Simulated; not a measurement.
# C4H6O2S: a spread of methods and bases, part 2 of 2

Gaussian basis; the settings change from run to run.

## (6) B3LYP5/cc-pVTZ

Options: the search for lower states set to off.

The input, in.yaml:

```yaml
crystal:
  periodic: [false, false, false]
  atoms:
    - {symbol: O, position_ang: [0.213001, -2.258688, 0.921045]}
    - {symbol: S, position_ang: [0.012613, -0.838961, 0.999195]}
    - {symbol: O, position_ang: [-0.201890, -0.206041, 2.270860]}
    - {symbol: C, position_ang: [-1.300635, -0.320329, -0.122366]}
    - {symbol: C, position_ang: [-0.690777, 0.794798, -0.900534]}
    - {symbol: C, position_ang: [0.620008, 0.972662, -0.767699]}
    - {symbol: C, position_ang: [1.336780, 0.037247, 0.144550]}
    - {symbol: H, position_ang: [-1.582023, -1.177145, -0.739056]}
    - {symbol: H, position_ang: [-2.153769, -0.018782, 0.488712]}
    - {symbol: H, position_ang: [-1.308545, 1.420885, -1.533340]}
    - {symbol: H, position_ang: [1.162836, 1.756214, -1.282926]}
    - {symbol: H, position_ang: [1.942803, 0.536517, 0.903283]}
    - {symbol: H, position_ang: [1.949597, -0.698358, -0.381734]}
basis:
  gaussian: {orbitals: cc-pVTZ}
hamiltonian: {xc: {name: B3LYP5}}
scf: {lower_state_search: off}
output: {forces: true}
```

Launch:

```bash
$ dft run in.yaml --threads 2 --pin off --events-out ev --progress --plain --max-ram 32768MiB --backend cuda --devices 0, --max-vram 18GiB
```

The program printed (excerpt; [...] marks lines left out):

```text
Functional definition: B3LYP5
  name "B3LYP5"
  cite "Stephens, Devlin, Chabalowski & Frisch, J. Phys. Chem. 98, 11623 (1994) doi:10.1021/j100096a001"
  cite "Becke, Phys. Rev. A 38, 3098 (1988) doi:10.1103/PhysRevA.38.3098"
  cite "Lee, Yang & Parr, Phys. Rev. B 37, 785 (1988) doi:10.1103/PhysRevB.37.785"
  cite "Vosko, Wilk & Nusair, Can. J. Phys. 58, 1200 (1980) doi:10.1139/p80-159"
[...]
1634 factors; their error is unknown
[...]
mean field -19171.20013216 eV, -704.5286101506 hartree, gradient 2.1e-6 eV, S^2 0.000000; 0 other end points of the search recorded, 0 dependent functions left out
[...]
reference -19171.20037098 eV, -704.5286189270 hartree; 31, 31 occupied and 267, 267 virtual orbitals, 1634 factors
Total energy: -19171.20037098 eV, -704.5286189270 hartree
Atom 0 at     0.213001    -2.258688     0.921045 Å, force     0.184699    -1.325364    -0.049461 eV/Å
[...]
Atom 5 at     0.620008     0.972662    -0.767699 Å, force     0.042943     0.215616    -0.184994 eV/Å
Atom 6 at     1.336780     0.037247     0.144550 Å, force     0.533972     0.154301    -0.134190 eV/Å
Atom 7 at    -1.582023    -1.177145    -0.739056 Å, force    -0.003664     0.043137     0.037862 eV/Å
Atom 8 at    -2.153769    -0.018782     0.488712 Å, force     0.032015    -0.025801    -0.041937 eV/Å
Atom 9 at    -1.308545     1.420885    -1.533340 Å, force     0.034583    -0.036628     0.036926 eV/Å
Atom 10 at     1.162836     1.756214    -1.282926 Å, force    -0.030274    -0.045683     0.030297 eV/Å
Atom 11 at     1.942803     0.536517     0.903283 Å, force    -0.015401    -0.032761    -0.046780 eV/Å
Atom 12 at     1.949597    -0.698358    -0.381734 Å, force    -0.015373     0.042054     0.036515 eV/Å
Dipole moment:     0.005745     0.549804    -0.793411 e Å
Checks for a lower state left out: stability, starts, cluster_reference, orbital_swaps, neighbouring_geometries, increment
```

Wall time 7.5 s (1 × H100 (card shared with other runs) with 2 threads of AMD EPYC 7R13, shared host); peak host memory 0.86 GiB.

Largest force 1.339 eV/Å, dipole 4.64 D.

## (7) B2GP-PLYP/pcseg-2

This run has density fitting with def2-universal-jkfit.

in.yaml, as its differences from that of step 6:

```diff
@@ -17,5 +17,4 @@
 basis:
-  gaussian: {orbitals: cc-pVTZ}
-hamiltonian: {xc: {name: B3LYP5}}
-scf: {lower_state_search: off}
+  gaussian: {orbitals: pcseg-2, fitting: {mean_field: def2-universal-jkfit}}
+hamiltonian: {xc: {name: B2GP-PLYP}}
 output: {forces: true}
```

Same command.

The program printed (excerpt; [...] marks lines left out):

```text
Functional definition: B2GP-PLYP
  name "B2GP-PLYP"
  cite "Karton, Tarnopolsky, Lamère, Schatz & Martin, J. Phys. Chem. A 112, 12868 (2008) doi:10.1021/jp801805p"
  cite "Becke, Phys. Rev. A 38, 3098 (1988) doi:10.1103/PhysRevA.38.3098"
  cite "Lee, Yang & Parr, Phys. Rev. B 37, 785 (1988) doi:10.1103/PhysRevB.37.785"
[...]
690 factors; integrals over basis functions are off by at most 9.8e-1 eV
[...]
mean field -19150.13398048 eV, -703.7544433555 hartree, gradient 4.1e-6 eV, S^2 0.000000; 0 other end points of the search recorded, 0 dependent functions left out
11 core orbitals not correlated: weight in the atoms' cores, before any rotation towards them, 1.000 or more for the frozen orbitals, at most 0.000 for the correlated occupied ones
reference -19150.13411654 eV, -703.7544483556 hartree; 20, 20 occupied and 267, 267 virtual orbitals, 690 factors
[...]
Atom 3 at    -1.300635    -0.320329    -0.122366 Å, force    -0.302004    -0.161417    -0.002117 eV/Å
Atom 4 at    -0.690777     0.794798    -0.900534 Å, force    -0.209906     0.181908    -0.194890 eV/Å
Atom 5 at     0.620008     0.972662    -0.767699 Å, force     0.188869     0.234637    -0.156446 eV/Å
Atom 6 at     1.336780     0.037247     0.144550 Å, force     0.328014    -0.075435     0.063067 eV/Å
Atom 7 at    -1.582023    -1.177145    -0.739056 Å, force     0.053529     0.156482     0.105357 eV/Å
Atom 8 at    -2.153769    -0.018782     0.488712 Å, force     0.157888    -0.047429    -0.105390 eV/Å
Atom 9 at    -1.308545     1.420885    -1.533340 Å, force     0.121378    -0.114084     0.117943 eV/Å
Atom 10 at     1.162836     1.756214    -1.282926 Å, force    -0.107757    -0.145432     0.094670 eV/Å
Atom 11 at     1.942803     0.536517     0.903283 Å, force    -0.116089    -0.085099    -0.133155 eV/Å
Atom 12 at     1.949597    -0.698358    -0.381734 Å, force    -0.112528     0.134485     0.088402 eV/Å
Dipole moment:     0.006222     0.569307    -0.824245 e Å
```

Run time: 8 s. Hardware: 1 × H100 (card shared with other runs) with 2 threads of AMD EPYC 7R13, shared host; peak host memory 1.2 GiB.

Largest force 0.368 eV/Å, dipole 4.81 D.

## (8) r2SCAN0/pcseg-2

Set apart from the defaults: atoms shaken by 0.08 Å, a grid of angular degree 23, D3(BJ) dispersion.

The input, in.yaml:

```yaml
crystal:
  periodic: [false, false, false]
  atoms:
    - {symbol: O, position_ang: [0.186834, -2.279446, 0.927181]}
    - {symbol: S, position_ang: [0.030711, -0.824309, 1.114029]}
    - {symbol: O, position_ang: [-0.222565, -0.326531, 2.193566]}
    - {symbol: C, position_ang: [-1.205179, -0.433170, -0.217756]}
    - {symbol: C, position_ang: [-0.769745, 0.759735, -0.868021]}
    - {symbol: C, position_ang: [0.653511, 0.937207, -0.793196]}
    - {symbol: C, position_ang: [1.254532, 0.037396, 0.196373]}
    - {symbol: H, position_ang: [-1.584300, -1.045628, -0.748965]}
    - {symbol: H, position_ang: [-2.135410, -0.067120, 0.591751]}
    - {symbol: H, position_ang: [-1.199752, 1.493455, -1.380780]}
    - {symbol: H, position_ang: [1.148784, 1.902825, -1.215153]}
    - {symbol: H, position_ang: [2.066824, 0.708929, 0.859796]}
    - {symbol: H, position_ang: [1.898838, -0.670308, -0.409627]}
basis:
  gaussian: {orbitals: pcseg-2, final_grid: {core_spheres: 8, valence_spheres: 7, degree: 23}}
hamiltonian: {xc: {name: r2SCAN0}, dispersion: d3bj}
```

Launched as before.

The program printed (excerpt; [...] marks lines left out):

```text
Warning: the engine holds no damping parameters fitted to this dispersion correction and functional, so the run takes those fitted to r2scan0 beside the three-body term, which d3bj leaves out (hamiltonian.dispersion, under Limitations)
Functional definition: r2SCAN0
  name "r2SCAN0"
  cite "Bursch, Neugebauer, Ehlert & Grimme, J. Chem. Phys. 156, 134105 (2022) doi:10.1063/5.0086040"
  cite "Furness, Kaplan, Ning, Perdew & Sun, J. Phys. Chem. Lett. 11, 8208 (2020) doi:10.1021/acs.jpclett.0c02405"
  cite "Furness, Kaplan, Ning, Perdew & Sun, J. Phys. Chem. Lett. 11, 9248 (2020) doi:10.1021/acs.jpclett.0c03077"
  parent r2scan
[...]
1539 factors; their error is unknown
[...]
mean field -19165.58232060 eV, -704.3221593838 hartree, gradient 4.2e-5 eV, S^2 0.000000; 0 other end points of the search recorded, 0 dependent functions left out
reference -19165.58233208 eV, -704.3221598058 hartree; 31, 31 occupied and 267, 267 virtual orbitals, 1539 factors
Total energy: -19165.70205249 eV, -704.3265594495 hartree
```

It took 4.3 s on 1 × H100 (card shared with other runs) with 2 threads of AMD EPYC 7R13, shared host; peak host memory 0.81 GiB.

## (9) B97/def2-SVPD

Options: the search for lower states set to light.

The input, in.yaml:

```yaml
crystal:
  periodic: [false, false, false]
  atoms:
    - {symbol: O, position_ang: [0.213001, -2.258688, 0.921045]}
    - {symbol: S, position_ang: [0.012613, -0.838961, 0.999195]}
    - {symbol: O, position_ang: [-0.201890, -0.206041, 2.270860]}
    - {symbol: C, position_ang: [-1.300635, -0.320329, -0.122366]}
    - {symbol: C, position_ang: [-0.690777, 0.794798, -0.900534]}
    - {symbol: C, position_ang: [0.620008, 0.972662, -0.767699]}
    - {symbol: C, position_ang: [1.336780, 0.037247, 0.144550]}
    - {symbol: H, position_ang: [-1.582023, -1.177145, -0.739056]}
    - {symbol: H, position_ang: [-2.153769, -0.018782, 0.488712]}
    - {symbol: H, position_ang: [-1.308545, 1.420885, -1.533340]}
    - {symbol: H, position_ang: [1.162836, 1.756214, -1.282926]}
    - {symbol: H, position_ang: [1.942803, 0.536517, 0.903283]}
    - {symbol: H, position_ang: [1.949597, -0.698358, -0.381734]}
basis:
  gaussian: {orbitals: def2-SVPD}
hamiltonian: {xc: {name: B97}}
scf: {lower_state_search: light}
```

Launch:

```bash
$ dft run in.yaml --threads 2 --pin off --events-out ev --progress --plain --max-ram 32768MiB --backend cpu
```

The program printed (excerpt; [...] marks lines left out):

```text
Functional definition: B97
  name "B97"
  cite "Becke, J. Chem. Phys. 107, 8554 (1997) doi:10.1063/1.475007"
[...]
      + integral(e_c_pw_opposite_spin*poly(b97_u_opposite, cos0, cos1, cos2))
1705 factors; their error is unknown
[...]
mean field -19159.69741475 eV, -704.1058930828 hartree, gradient 5.8e-5 eV, S^2 0.000000; 0 other end points of the search recorded, 0 dependent functions left out
reference -19159.69745062 eV, -704.1058944010 hartree; 31, 31 occupied and 170, 170 virtual orbitals, 1705 factors
Total energy: -19159.69745062 eV, -704.1058944010 hartree
```

Run time: 11 s. Hardware: 2 threads of AMD EPYC 7R13, shared host.

## (10) BLYP/x2c-TZVPPall

Options: multiplicity 3, D3(BJ) with three-body dispersion, relativity set to none.

in.yaml, as its differences from that of step 9:

```diff
@@ -17,4 +17,5 @@
 basis:
-  gaussian: {orbitals: def2-SVPD}
-hamiltonian: {xc: {name: B97}}
-scf: {lower_state_search: light}
+  gaussian: {orbitals: x2c-TZVPPall}
+magnetization: {spin_polarized: true, initial_magnetization: 2}
+hamiltonian: {xc: {name: BLYP}, dispersion: d3bjatm, pseudopotentials: {relativity: none}}
+output: {forces: true}
```

Launch:

```bash
$ dft run in.yaml --threads 2 --pin off --events-out ev --progress --plain --max-ram 32768MiB --backend cuda --devices 0, --max-vram 18GiB
```

The program printed (excerpt; [...] marks lines left out):

```text
Functional definition: BLYP
  name "BLYP"
  cite "Becke, Phys. Rev. A 38, 3098 (1988) doi:10.1103/PhysRevA.38.3098"
  cite "Lee, Yang & Parr, Phys. Rev. B 37, 785 (1988) doi:10.1103/PhysRevB.37.785"
[...]
1668 factors; their error is unknown
[...]
mean field -19165.86956569 eV, -704.3327154461 hartree, gradient 4.4e-5 eV, S^2 2.005692; 3 other end points of the search recorded, 0 dependent functions left out
[...]
reference -19165.86995669 eV, -704.3327298150 hartree; 32, 30 occupied and 280, 282 virtual orbitals, 1668 factors
WARN: the results are in doubt because the basis set is contracted for relativity, which is off
Total energy: -19166.66983604 eV, -704.3621248389 hartree
Atom 0 at     0.213001    -2.258688     0.921045 Å, force     0.217763    -1.499427    -0.143470 eV/Å
Atom 1 at     0.012613    -0.838961     0.999195 Å, force     0.020809    -0.064355    -0.118525 eV/Å
[...]
Atom 3 at    -1.300635    -0.320329    -0.122366 Å, force    -0.003479     0.730359    -0.517743 eV/Å
Atom 4 at    -0.690777     0.794798    -0.900534 Å, force    -9.776276    -1.254716    -1.032344 eV/Å
Atom 5 at     0.620008     0.972662    -0.767699 Å, force     9.765616     1.397446     0.948652 eV/Å
Atom 6 at     1.336780     0.037247     0.144550 Å, force    -0.087187     0.719137    -0.526397 eV/Å
Atom 7 at    -1.582023    -1.177145    -0.739056 Å, force    -0.175422    -0.423362    -0.143581 eV/Å
Atom 8 at    -2.153769    -0.018782     0.488712 Å, force    -0.298436    -0.054281     0.074484 eV/Å
Atom 9 at    -1.308545     1.420885    -1.533340 Å, force    -0.154789    -0.008285     0.005236 eV/Å
Atom 10 at     1.162836     1.756214    -1.282926 Å, force     0.147129     0.033126     0.036637 eV/Å
Atom 11 at     1.942803     0.536517     0.903283 Å, force     0.281339     0.024142     0.132497 eV/Å
Atom 12 at     1.949597    -0.698358    -0.381734 Å, force     0.305346    -0.358483    -0.094837 eV/Å
Dipole moment:     0.005962     0.499947    -0.728979 e Å
In doubt: the basis set is contracted for relativity, which is off
```

Wall time 10 s (1 × H100 (card shared with other runs) with 2 threads of AMD EPYC 7R13, shared host); peak host memory 0.87 GiB.

Largest force 9.911 eV/Å, dipole 4.25 D, ⟨S²⟩ 2.006. The log holds a warning on this run.

## (11) All runs side by side

```csv
level,charge,multiplicity,geometry,functions,energy (eV),time
wPBEh/def2-mTZVPP,1,2,relaxed,181,-19154.150,2.1 min
B2GP-PLYP/x2c-TZVPPall,0,1,scaled,312,-19195.534,12 s
CAM-B3LYP/aug-pcseg-2,0,3,relaxed,464,-19170.220,13 s
RPBE/6-31G*,1,2,relaxed,121,-19163.271,19 s
B3LYP5/cc-pVTZ,0,1,relaxed,298,-19171.200,7.5 s
B2GP-PLYP/pcseg-2,0,1,relaxed,298,-19164.734,8 s
r2SCAN0/pcseg-2,0,1,shaken,298,-19165.702,4.3 s
B97/def2-SVPD,0,1,relaxed,201,-19159.697,11 s
BLYP/x2c-TZVPPall,0,3,relaxed,312,-19166.670,10 s
```

## (12) Summary of results

What follows sums up all 2 parts.

| quantity | value |
| --- | --- |
| runs | 9 |
| quickest | r2SCAN0/pcseg-2, 4.3 s |
| slowest | wPBEh/def2-mTZVPP, 2.1 min |
| spread of total energies, same state and geometry | 11.5 eV |
| dipole, same state and geometry | 4.64 to 4.81 D |

**Reading.** wPBEh/def2-mTZVPP took 29 times as long as r2SCAN0/pcseg-2. The jobs differ in tasks and options as well as level. The totals spread over 12 eV; they can't be compared across methods or bases. At the PBE0-D4/def2-TZVP geometry and in the same state, runs without warnings or point charges leave forces up to 1.34 eV/Å (B3LYP5/cc-pVTZ), against 11.5 eV/Å where the atoms were moved.
